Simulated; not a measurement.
**GaH7O2Si2: one molecule under many settings**

How do the results and run time of GaH7O2Si2 respond when the settings are drawn wide?

Computed with an electronic-structure code, Gaussian basis. Level: the settings change from run to run.

### 1 The molecule

An earlier PBE0-D4 in a triple-zeta def2 set relaxation fixed the geometry.

SMILES `[SiH3][O][GaH][O][SiH3]`, 12 atoms, charge 0, spin multiplicity 1.

Atoms are counted from 1 here; the program's logs count them from 0.

Bond lengths: Si1–O2 1.633 Å, Si1–H6 1.490 Å, Si1–H7 1.488 Å, Si1–H8 1.486 Å, O2–Ga3 1.772 Å, Ga3–O4 1.772 Å, Ga3–H9 1.538 Å, O4–Si5 1.633 Å, Si5–H10 1.488 Å, Si5–H11 1.486 Å, Si5–H12 1.490 Å. Angles: O2–Si1–H6 111.1°, O2–Si1–H7 110.7°, O2–Si1–H8 108.8°, H6–Si1–H7 108.4°, H6–Si1–H8 108.7°, H7–Si1–H8 109.0°, Si1–O2–Ga3 141.1°, O2–Ga3–O4 115.7°, O2–Ga3–H9 122.1°, O4–Ga3–H9 122.1°, Ga3–O4–Si5 140.9°, O4–Si5–H10 110.6°, O4–Si5–H11 108.9°, O4–Si5–H12 111.1°, H10–Si5–H11 109.0°, H10–Si5–H12 108.4°, H11–Si5–H12 108.7°.

### 2 revPBE0/cc-pVTZ-DK

Options: charge -1, multiplicity 2, D4 dispersion, relativity set to scalar.

in.yaml reads:

```yaml
crystal:
  periodic: [false, false, false]
  atoms:
    - {symbol: Si, position_ang: [-1.781611, 0.249678, 1.103739]}
    - {symbol: O, position_ang: [-0.885652, -1.115414, 1.086968]}
    - {symbol: Ga, position_ang: [0.647539, -1.751539, 0.466688]}
    - {symbol: O, position_ang: [1.548543, -0.672394, -0.612490]}
    - {symbol: Si, position_ang: [1.407118, 0.764818, -1.374613]}
    - {symbol: H, position_ang: [-0.914096, 1.461678, 1.110936]}
    - {symbol: H, position_ang: [-2.666782, 0.312396, -0.090358]}
    - {symbol: H, position_ang: [-2.621742, 0.257257, 2.329704]}
    - {symbol: H, position_ang: [1.163672, -3.150967, 0.840734]}
    - {symbol: H, position_ang: [1.925854, 1.864843, -0.517936]}
    - {symbol: H, position_ang: [2.192668, 0.720774, -2.635407]}
    - {symbol: H, position_ang: [-0.015513, 1.058870, -1.707956]}
basis:
  gaussian: {orbitals: cc-pVTZ-DK}
total_charge: -1
magnetization: {spin_polarized: true, initial_magnetization: 1}
hamiltonian: {xc: {name: revPBE0}, dispersion: d4, pseudopotentials: {relativity: scalar}}
```

Run with:

```console
dft run in.yaml --threads 4 --pin off --events-out ev --progress --plain --max-ram 10444MiB
```

The program printed:

```text
Functional definition: revPBE0
  name "revPBE0"
  cite "Zhang & Yang, Phys. Rev. Lett. 80, 890 (1998) doi:10.1103/PhysRevLett.80.890"
  cite "Adamo & Barone, J. Chem. Phys. 110, 6158 (1999) doi:10.1063/1.478522"
  cite "Perdew, Burke & Ernzerhof, Phys. Rev. Lett. 77, 3865 (1996) doi:10.1103/PhysRevLett.77.3865"
  parameter a = 0.25
  parameter kappa = 1.245
  parameter beta = 0.06672455060314922
  exchange = (1 - a)*pbe_x(kappa = kappa, mu = beta*pi^2/3) + a*exact_x
  correlation = pbe_c(beta = beta)
1738 factors; their error is unknown
mean field evaluation 1: about -72886.4429 eV, gradient 3.5e1 eV
mean field evaluation 2: about -72878.4141 eV, gradient 6.0e1 eV
mean field evaluation 4: about -72890.4933 eV, gradient 2.5e0 eV
mean field evaluation 8: about -72890.5153 eV, gradient 9.4e-2 eV
mean field evaluation 16: about -72890.7981 eV, gradient 1.5e-3 eV
mean field evaluation 32: about -72891.0893 eV, gradient 1.5e-5 eV
mean field -72891.08925861 eV, -2678.6981228989 hartree, gradient 1.5e-5 eV, S^2 0.755078; 3 other end points of the search recorded, 0 dependent functions left out
reference -72891.08930623 eV, -2678.6981246492 hartree; 42, 41 occupied and 227, 228 virtual orbitals, 1738 factors
Total energy: -72891.89371471 eV, -2678.7276861154 hartree
Relativity: scalar
```

Wall time 34 s (4 threads of Arm Neoverse V1, shared host); peak memory 1.3 GiB.

⟨S²⟩ 0.755.

### 3 BLYP/aug-pcseg-2

This run has charge -1, multiplicity 2.

Edit in.yaml of step 2 so:

```diff
@@ -16,5 +16,5 @@
 basis:
-  gaussian: {orbitals: cc-pVTZ-DK}
+  gaussian: {orbitals: aug-pcseg-2}
 total_charge: -1
 magnetization: {spin_polarized: true, initial_magnetization: 1}
-hamiltonian: {xc: {name: revPBE0}, dispersion: d4, pseudopotentials: {relativity: scalar}}
+hamiltonian: {xc: {name: BLYP}}
```

The command is unchanged.

The program printed:

```text
Functional definition: BLYP
  name "BLYP"
  cite "Becke, Phys. Rev. A 38, 3098 (1988) doi:10.1103/PhysRevA.38.3098"
  cite "Lee, Yang & Parr, Phys. Rev. B 37, 785 (1988) doi:10.1103/PhysRevB.37.785"
  parameter beta = 0.0042
  parameter a = 0.04918
  parameter b = 0.132
  parameter c = 0.2533
  parameter d = 0.349
  exchange = b88_x(beta = beta)
  correlation = lyp_c(a = a, b = b, c = c, d = d)
1933 factors; their error is unknown
mean field evaluation 1: about -72339.7861 eV, gradient 5.4e1 eV
mean field evaluation 2: about -72234.0489 eV, gradient 1.5e2 eV
mean field evaluation 4: about -72348.5955 eV, gradient 1.5e1 eV
mean field evaluation 8: about -72349.9943 eV, gradient 7.1e-1 eV
mean field evaluation 16: about -72349.9519 eV, gradient 1.4e-2 eV
mean field evaluation 32: about -72349.9519 eV, gradient 3.1e-3 eV
mean field evaluation 64: about -72349.9269 eV, gradient 8.5e-1 eV
mean field evaluation 96: about -72349.8700 eV, gradient 9.9e-1 eV
mean field -72349.95186463 eV, -2658.8116904664 hartree, gradient 8.8e-6 eV, S^2 0.750673; 10 other end points of the search recorded, 0 dependent functions left out
reference -72349.95237751 eV, -2658.8117093143 hartree; 42, 41 occupied and 370, 371 virtual orbitals, 1933 factors
Total energy: -72349.95237751 eV, -2658.8117093143 hartree
```

Wall time 3.2 min (4 threads of Arm Neoverse V1, shared host); peak memory 2.8 GiB.

⟨S²⟩ 0.751.

### 4 B97/STO-3G

Set apart from the defaults: charge +1, multiplicity 2, coordinates scaled by 0.96, density fitting with cc-pVTZ-jkfit.

in.yaml reads:

```yaml
crystal:
  periodic: [false, false, false]
  atoms:
    - {symbol: Si, position_ang: [-1.710347, 0.239691, 1.059590]}
    - {symbol: O, position_ang: [-0.850226, -1.070798, 1.043489]}
    - {symbol: Ga, position_ang: [0.621638, -1.681478, 0.448020]}
    - {symbol: O, position_ang: [1.486602, -0.645498, -0.587990]}
    - {symbol: Si, position_ang: [1.350834, 0.734225, -1.319628]}
    - {symbol: H, position_ang: [-0.877532, 1.403211, 1.066499]}
    - {symbol: H, position_ang: [-2.560110, 0.299901, -0.086743]}
    - {symbol: H, position_ang: [-2.516872, 0.246967, 2.236516]}
    - {symbol: H, position_ang: [1.117125, -3.024928, 0.807105]}
    - {symbol: H, position_ang: [1.848820, 1.790250, -0.497218]}
    - {symbol: H, position_ang: [2.104961, 0.691943, -2.529991]}
    - {symbol: H, position_ang: [-0.014892, 1.016515, -1.639638]}
basis:
  gaussian: {orbitals: STO-3G, fitting: {mean_field: cc-pVTZ-jkfit}}
total_charge: 1
magnetization: {spin_polarized: true, initial_magnetization: 1}
hamiltonian: {xc: {name: B97}}
```

Same command.

The program printed:

```text
Functional definition: B97
  name "B97"
  cite "Becke, J. Chem. Phys. 107, 8554 (1997) doi:10.1063/1.475007"
  parameter cx = 0.1943
  parameter cx0 = 0.8094
  parameter cx1 = 0.5073
  parameter cx2 = 0.7481
  parameter css0 = 0.1737
  parameter css1 = 2.3487
  parameter css2 = -2.4868
  parameter cos0 = 0.9454
  parameter cos1 = 0.7471
  parameter cos2 = -4.5961
  exchange = spin_sum(e_x_unif_s*poly(b97_u_x, cx0, cx1, cx2)) + cx*exact_x
  correlation = spin_sum(e_c_pw_same_spin*poly(b97_u_same, css0, css1, css2))
      + integral(e_c_pw_opposite_spin*poly(b97_u_opposite, cos0, cos1, cos2))
817 factors; integrals over basis functions are off by at most 1.7e-2 eV
mean field evaluation 1: about -70467.8075 eV, gradient 3.6e2 eV
mean field evaluation 2: about -71223.6348 eV, gradient 7.6e1 eV
mean field evaluation 4: about -69517.9792 eV, gradient 2.7e2 eV
mean field evaluation 8: about -71259.9421 eV, gradient 8.8e1 eV
mean field evaluation 16: about -71477.7254 eV, gradient 9.8e0 eV
mean field evaluation 32: about -71478.3344 eV, gradient 3.1e-5 eV
mean field -71478.33440749 eV, -2626.7803397201 hartree, gradient 5.0e-6 eV, S^2 0.753725; 6 other end points of the search recorded, 0 dependent functions left out
reference -71478.33442684 eV, -2626.7803404311 hartree; 41, 40 occupied and 12, 13 virtual orbitals, 817 factors
Total energy: -71478.33442684 eV, -2626.7803404311 hartree
```

Run time: 12 s. Hardware: 4 threads of Arm Neoverse V1, shared host.

⟨S²⟩ 0.754.

### 5 B2PLYP/def2-SVPD

Options: atoms shaken by 0.08 Å.

in.yaml reads:

```yaml
crystal:
  periodic: [false, false, false]
  atoms:
    - {symbol: Si, position_ang: [-1.707719, 0.126792, 1.067223]}
    - {symbol: O, position_ang: [-0.861625, -1.216559, 1.150677]}
    - {symbol: Ga, position_ang: [0.561197, -1.636117, 0.432112]}
    - {symbol: O, position_ang: [1.411835, -0.624514, -0.527513]}
    - {symbol: Si, position_ang: [1.613342, 0.692019, -1.281592]}
    - {symbol: H, position_ang: [-0.929747, 1.430216, 1.259178]}
    - {symbol: H, position_ang: [-2.736578, 0.326643, -0.043424]}
    - {symbol: H, position_ang: [-2.740353, 0.268733, 2.268801]}
    - {symbol: H, position_ang: [1.232209, -3.192755, 0.758285]}
    - {symbol: H, position_ang: [1.955008, 1.912068, -0.337171]}
    - {symbol: H, position_ang: [2.213977, 0.925458, -2.717119]}
    - {symbol: H, position_ang: [-0.095015, 1.118822, -1.772229]}
basis:
  gaussian: {orbitals: def2-SVPD}
hamiltonian: {xc: {name: B2PLYP}}
output: {forces: true}
```

Same command.

The program printed:

```text
Functional definition: B2PLYP
  name "B2PLYP"
  cite "Grimme, J. Chem. Phys. 124, 034108 (2006) doi:10.1063/1.2148954"
  cite "Becke, Phys. Rev. A 38, 3098 (1988) doi:10.1103/PhysRevA.38.3098"
  cite "Lee, Yang & Parr, Phys. Rev. B 37, 785 (1988) doi:10.1103/PhysRevB.37.785"
  parameter a = 0.53
  parameter c = 0.27
  exchange = (1 - a)*b88_x + a*exact_x
  correlation = (1 - c)*lyp_c + c*(mp2_os + mp2_ss)
1816 factors; integrals over basis functions are off by at most 9.1e-4 eV
mean field evaluation 1: about -72292.0280 eV, gradient 6.7e1 eV
mean field evaluation 2: about -72292.0809 eV, gradient 6.7e1 eV
mean field evaluation 4: about -72299.4979 eV, gradient 4.0e0 eV
mean field evaluation 8: about -72299.5447 eV, gradient 4.0e-1 eV
mean field evaluation 16: about -72299.5451 eV, gradient 5.1e-5 eV
mean field -72299.54510277 eV, -2656.9592761351 hartree, gradient 2.5e-6 eV, S^2 0.000000; 0 other end points of the search recorded, 0 dependent functions left out
21 core orbitals not correlated: weight in the atoms' cores, before any rotation towards them, 1.000 or more for the frozen orbitals, at most 0.000 for the correlated occupied ones
reference -72299.54532482 eV, -2656.9592842950 hartree; 20, 20 occupied and 147, 147 virtual orbitals, 1816 factors
second order -27.23377349 eV of doubles, -0.00000000 eV of singles
the calculation of the forces begins
Total energy: -72306.89844366 eV, -2657.2295064284 hartree
Atom 0 at    -1.707719     0.126792     1.067223 Å, force    -4.138922     4.297291     1.598340 eV/Å
Atom 1 at    -0.861625    -1.216559     1.150677 Å, force    -2.653128    -0.589147     1.657496 eV/Å
Atom 2 at     0.561197    -1.636117     0.432112 Å, force     2.596807    -7.491185     1.761988 eV/Å
Atom 3 at     1.411835    -0.624514    -0.527513 Å, force     2.970069    -1.016799    -0.961052 eV/Å
Atom 4 at     1.613342     0.692019    -1.281592 Å, force    -2.915042     7.606311    -3.875348 eV/Å
Atom 5 at    -0.929747     1.430216     1.259178 Å, force     0.086817    -0.829232    -0.410722 eV/Å
Atom 6 at    -2.736578     0.326643    -0.043424 Å, force     0.959647    -0.456894    -0.015449 eV/Å
Atom 7 at    -2.740353     0.268733     2.268801 Å, force     1.099277    -0.527674    -0.781645 eV/Å
Atom 8 at     1.232209    -3.192755     0.758285 Å, force    -0.778306     1.734155    -0.387496 eV/Å
Atom 9 at     1.955008     1.912068    -0.337171 Å, force     0.129372    -1.316628    -0.810464 eV/Å
Atom 10 at     2.213977     0.925458    -2.717119 Å, force     0.144747    -0.861073     1.478006 eV/Å
Atom 11 at    -0.095015     1.118822    -1.772229 Å, force     2.498661    -0.549125     0.746346 eV/Å
Dipole moment:     0.419375    -0.262554    -0.054044 e Å
```

Wall time 18 s (4 threads of Arm Neoverse V1, shared host); peak memory 0.72 GiB.

Largest force 9.021 eV/Å, dipole 2.39 D.

### 6 r2SCAN50/cc-pVTZ-DK

Set apart from the defaults: charge +1, multiplicity 2, D3(BJ) dispersion, high accuracy.

in.yaml reads:

```yaml
crystal:
  periodic: [false, false, false]
  atoms:
    - {symbol: Si, position_ang: [-1.781611, 0.249678, 1.103739]}
    - {symbol: O, position_ang: [-0.885652, -1.115414, 1.086968]}
    - {symbol: Ga, position_ang: [0.647539, -1.751539, 0.466688]}
    - {symbol: O, position_ang: [1.548543, -0.672394, -0.612490]}
    - {symbol: Si, position_ang: [1.407118, 0.764818, -1.374613]}
    - {symbol: H, position_ang: [-0.914096, 1.461678, 1.110936]}
    - {symbol: H, position_ang: [-2.666782, 0.312396, -0.090358]}
    - {symbol: H, position_ang: [-2.621742, 0.257257, 2.329704]}
    - {symbol: H, position_ang: [1.163672, -3.150967, 0.840734]}
    - {symbol: H, position_ang: [1.925854, 1.864843, -0.517936]}
    - {symbol: H, position_ang: [2.192668, 0.720774, -2.635407]}
    - {symbol: H, position_ang: [-0.015513, 1.058870, -1.707956]}
basis:
  gaussian: {orbitals: cc-pVTZ-DK}
total_charge: 1
magnetization: {spin_polarized: true, initial_magnetization: 1}
hamiltonian: {xc: {name: r2SCAN50}, dispersion: d3bj}
accuracy: high
output: {forces: true}
```

Same command.

The program printed:

```text
Warning: the engine holds no damping parameters fitted to this dispersion correction and functional, so the run takes those fitted to r2scan50 beside the three-body term, which d3bj leaves out (hamiltonian.dispersion, under Limitations)
Functional definition: r2SCAN50
  name "r2SCAN50"
  cite "Bursch, Neugebauer, Ehlert & Grimme, J. Chem. Phys. 156, 134105 (2022) doi:10.1063/5.0086040"
  cite "Furness, Kaplan, Ning, Perdew & Sun, J. Phys. Chem. Lett. 11, 8208 (2020) doi:10.1021/acs.jpclett.0c02405"
  cite "Furness, Kaplan, Ning, Perdew & Sun, J. Phys. Chem. Lett. 11, 9248 (2020) doi:10.1021/acs.jpclett.0c03077"
  parent r2scan
  parameter a = 0.5
  parameter k0 = 0.174
  parameter k1 = 0.065
  parameter a1 = 4.9479
  exchange = (1 - a)*r2scan_x(k0 = k0, k1 = k1, a1 = a1) + a*exact_x
  correlation = r2scan_c
4747 factors; integrals over basis functions are off by at most 2.2e-8 eV
mean field evaluation 1: about -72866.4957 eV, gradient 6.6e1 eV
mean field evaluation 2: about -72839.5667 eV, gradient 1.0e2 eV
mean field evaluation 4: about -72881.5562 eV, gradient 3.9e0 eV
mean field evaluation 8: about -72881.8533 eV, gradient 1.1e0 eV
mean field evaluation 16: about -72881.8790 eV, gradient 3.0e-2 eV
mean field evaluation 32: about -72881.8792 eV, gradient 4.3e-4 eV
mean field evaluation 64: about -72881.8792 eV, gradient 4.9e-7 eV
mean field evaluation 96: about -72881.4218 eV, gradient 4.7e0 eV
mean field -72881.87918926 eV, -2678.3596590932 hartree, gradient 5.4e-8 eV, S^2 0.779887; 6 other end points of the search recorded, 0 dependent functions left out
the calculation of the forces begins
reference -72881.87919205 eV, -2678.3596591957 hartree; 41, 40 occupied and 228, 229 virtual orbitals, 4747 factors
Total energy: -72881.98927795 eV, -2678.3637047779 hartree
Relativity: scalar
Atom 0 at    -1.781611     0.249678     1.103739 Å, force    -0.863946     0.304819    -0.878031 eV/Å
Atom 1 at    -0.885652    -1.115414     1.086968 Å, force     0.328610     0.668842    -0.186349 eV/Å
Atom 2 at     0.647539    -1.751539     0.466688 Å, force     0.643810    -1.666932     0.433792 eV/Å
Atom 3 at     1.548543    -0.672394    -0.612490 Å, force    -0.780187     0.278777    -0.037693 eV/Å
Atom 4 at     1.407118     0.764818    -1.374613 Å, force     0.626403     1.148981     0.435505 eV/Å
Atom 5 at    -0.914096     1.461678     1.110936 Å, force     0.266614    -0.114132     0.177202 eV/Å
Atom 6 at    -2.666782     0.312396    -0.090358 Å, force     0.227832    -0.150139     0.269041 eV/Å
Atom 7 at    -2.621742     0.257257     2.329704 Å, force     0.143557    -0.084788     0.230238 eV/Å
Atom 8 at     1.163672    -3.150967     0.840734 Å, force    -0.198534     0.532632    -0.140159 eV/Å
Atom 9 at     1.925854     1.864843    -0.517936 Å, force    -0.109166    -0.362896    -0.138323 eV/Å
Atom 10 at     2.192668     0.720774    -2.635407 Å, force    -0.094422    -0.247458    -0.117658 eV/Å
Atom 11 at    -0.015513     1.058870    -1.707956 Å, force    -0.190571    -0.307704    -0.047565 eV/Å
Dipole moment:    -0.142519     0.306054    -0.068090 e Å
```

Run time: 5.5 min. Hardware: 4 threads of Arm Neoverse V1, shared host; peak memory 3.3 GiB.

Largest force 1.839 eV/Å, ⟨S²⟩ 0.780.

### 7 B3LYP5/def2-SVPD

Options: finite nuclei.

Edit in.yaml of step 6 so:

```diff
@@ -16,7 +16,3 @@
 basis:
-  gaussian: {orbitals: cc-pVTZ-DK}
-total_charge: 1
-magnetization: {spin_polarized: true, initial_magnetization: 1}
-hamiltonian: {xc: {name: r2SCAN50}, dispersion: d3bj}
-accuracy: high
-output: {forces: true}
+  gaussian: {orbitals: def2-SVPD, nuclear_model: gaussian}
+hamiltonian: {xc: {name: B3LYP5}}
```

Launched as before.

The program printed:

```text
Functional definition: B3LYP5
  name "B3LYP5"
  cite "Stephens, Devlin, Chabalowski & Frisch, J. Phys. Chem. 98, 11623 (1994) doi:10.1021/j100096a001"
  cite "Becke, Phys. Rev. A 38, 3098 (1988) doi:10.1103/PhysRevA.38.3098"
  cite "Lee, Yang & Parr, Phys. Rev. B 37, 785 (1988) doi:10.1103/PhysRevB.37.785"
  cite "Vosko, Wilk & Nusair, Can. J. Phys. 58, 1200 (1980) doi:10.1139/p80-159"
  parameter a0 = 0.2
  parameter ax = 0.72
  parameter ac = 0.81
  exchange = (1 - a0 - ax)*slater_x + ax*b88_x + a0*exact_x
  correlation = (1 - ac)*vwn5_c + ac*lyp_c
1737 factors; their error is unknown
mean field evaluation 1: about -72311.2299 eV, gradient 8.5e1 eV
mean field evaluation 2: about -72259.5173 eV, gradient 1.8e2 eV
mean field evaluation 4: about -72323.4883 eV, gradient 8.1e0 eV
mean field evaluation 8: about -72323.5621 eV, gradient 6.5e-2 eV
mean field -72323.82858218 eV, -2657.8516775434 hartree, gradient 7.9e-5 eV, S^2 0.000000; 0 other end points of the search recorded, 0 dependent functions left out
reference -72323.82890763 eV, -2657.8516895034 hartree; 41, 41 occupied and 147, 147 virtual orbitals, 1737 factors
Total energy: -72323.82890763 eV, -2657.8516895034 hartree
```

It took 4.4 s on 4 threads of Arm Neoverse V1, shared host.

### 8 wB97M-V/def2-TZVP

Set apart from the defaults: charge +1, multiplicity 2, density fitting with cc-pVTZ-jkfit, a point charge of 1.00 e beside it, high accuracy.

Edit in.yaml of step 7 so:

```diff
@@ -16,3 +16,6 @@
 basis:
-  gaussian: {orbitals: def2-SVPD, nuclear_model: gaussian}
-hamiltonian: {xc: {name: B3LYP5}}
+  gaussian: {orbitals: def2-TZVP, fitting: {mean_field: cc-pVTZ-jkfit}, point_charges: [{charge: 1.00, position_ang: [5.973, 0.239, -0.270]}]}
+total_charge: 1
+magnetization: {spin_polarized: true, initial_magnetization: 1}
+hamiltonian: {xc: {name: wB97M-V}}
+accuracy: high
```

Same command.

The program printed:

```text
Functional definition: wB97M-V
  name "wB97M-V"
  cite "Mardirossian & Head-Gordon, J. Chem. Phys. 144, 214110 (2016) doi:10.1063/1.4952647"
  cite "Becke, J. Chem. Phys. 107, 8554 (1997) doi:10.1063/1.475007"
  cite "Vydrov & Van Voorhis, J. Chem. Phys. 133, 244103 (2010) doi:10.1063/1.3521275"
  # Of w^i u^j: cxij and so on, Table III.
  parameter omega = 0.3/bohr
  parameter cx = 0.15
  parameter cx01 = 1.007
  parameter cx10 = 0.259
  parameter css00 = 0.443
  parameter css04 = -1.437
  parameter css10 = -4.535
  parameter css20 = -3.390
  parameter css43 = 4.278
  parameter cos00 = 1.000
  parameter cos10 = 1.358
  parameter cos20 = 2.924
  parameter cos21 = -8.812
  parameter cos60 = -1.390
  parameter cos61 = 9.142
  parameter b = 6.0
  parameter c = 0.01
  gx(w, u) = 1 - cx + cx01*u + cx10*w
  gss(w, u) = css00 + css04*u^4 + css10*w + css20*w^2 + css43*w^4*u^3
  gos(w, u) = cos00 + cos10*w + (cos20 + cos21*u)*w^2 + (cos60 + cos61*u)*w^6
  exchange = spin_sum(e_x_unif_sr(omega)*gx(b97_w, b97_u_x)) + cx*exact_x_sr(omega) + exact_x_lr(omega)
  correlation = spin_sum(e_c_pw_mod_same_spin*gss(b97_w, b97_u_same))
      + integral(e_c_pw_mod_opposite_spin*gos(b97_w_opposite, b97_u_opposite)) + vv10(b, c)
817 factors; integrals over basis functions are off by at most 7.0e-1 eV
817 factors; integrals over basis functions are off by at most 4.3e-7 eV
mean field evaluation 1: about -72310.4321 eV, gradient 7.3e1 eV
mean field evaluation 2: about -72277.9303 eV, gradient 1.1e2 eV
mean field evaluation 4: about -72328.2529 eV, gradient 1.1e1 eV
mean field evaluation 8: about -72328.8038 eV, gradient 6.2e-1 eV
mean field evaluation 16: about -72328.8341 eV, gradient 7.3e-3 eV
mean field evaluation 32: about -72328.8342 eV, gradient 2.3e-8 eV
mean field -72328.83415677 eV, -2658.0356290166 hartree, gradient 2.3e-8 eV, S^2 0.760498; 6 other end points of the search recorded, 0 dependent functions left out
reference -72328.83416323 eV, -2658.0356292542 hartree; 41, 40 occupied and 185, 186 virtual orbitals, 817 factors
Total energy: -72328.83416323 eV, -2658.0356292542 hartree
```

It took 3.5 min on 4 threads of Arm Neoverse V1, shared host; peak memory 2.3 GiB.

⟨S²⟩ 0.760.

(Continued in part 2 of 2.)
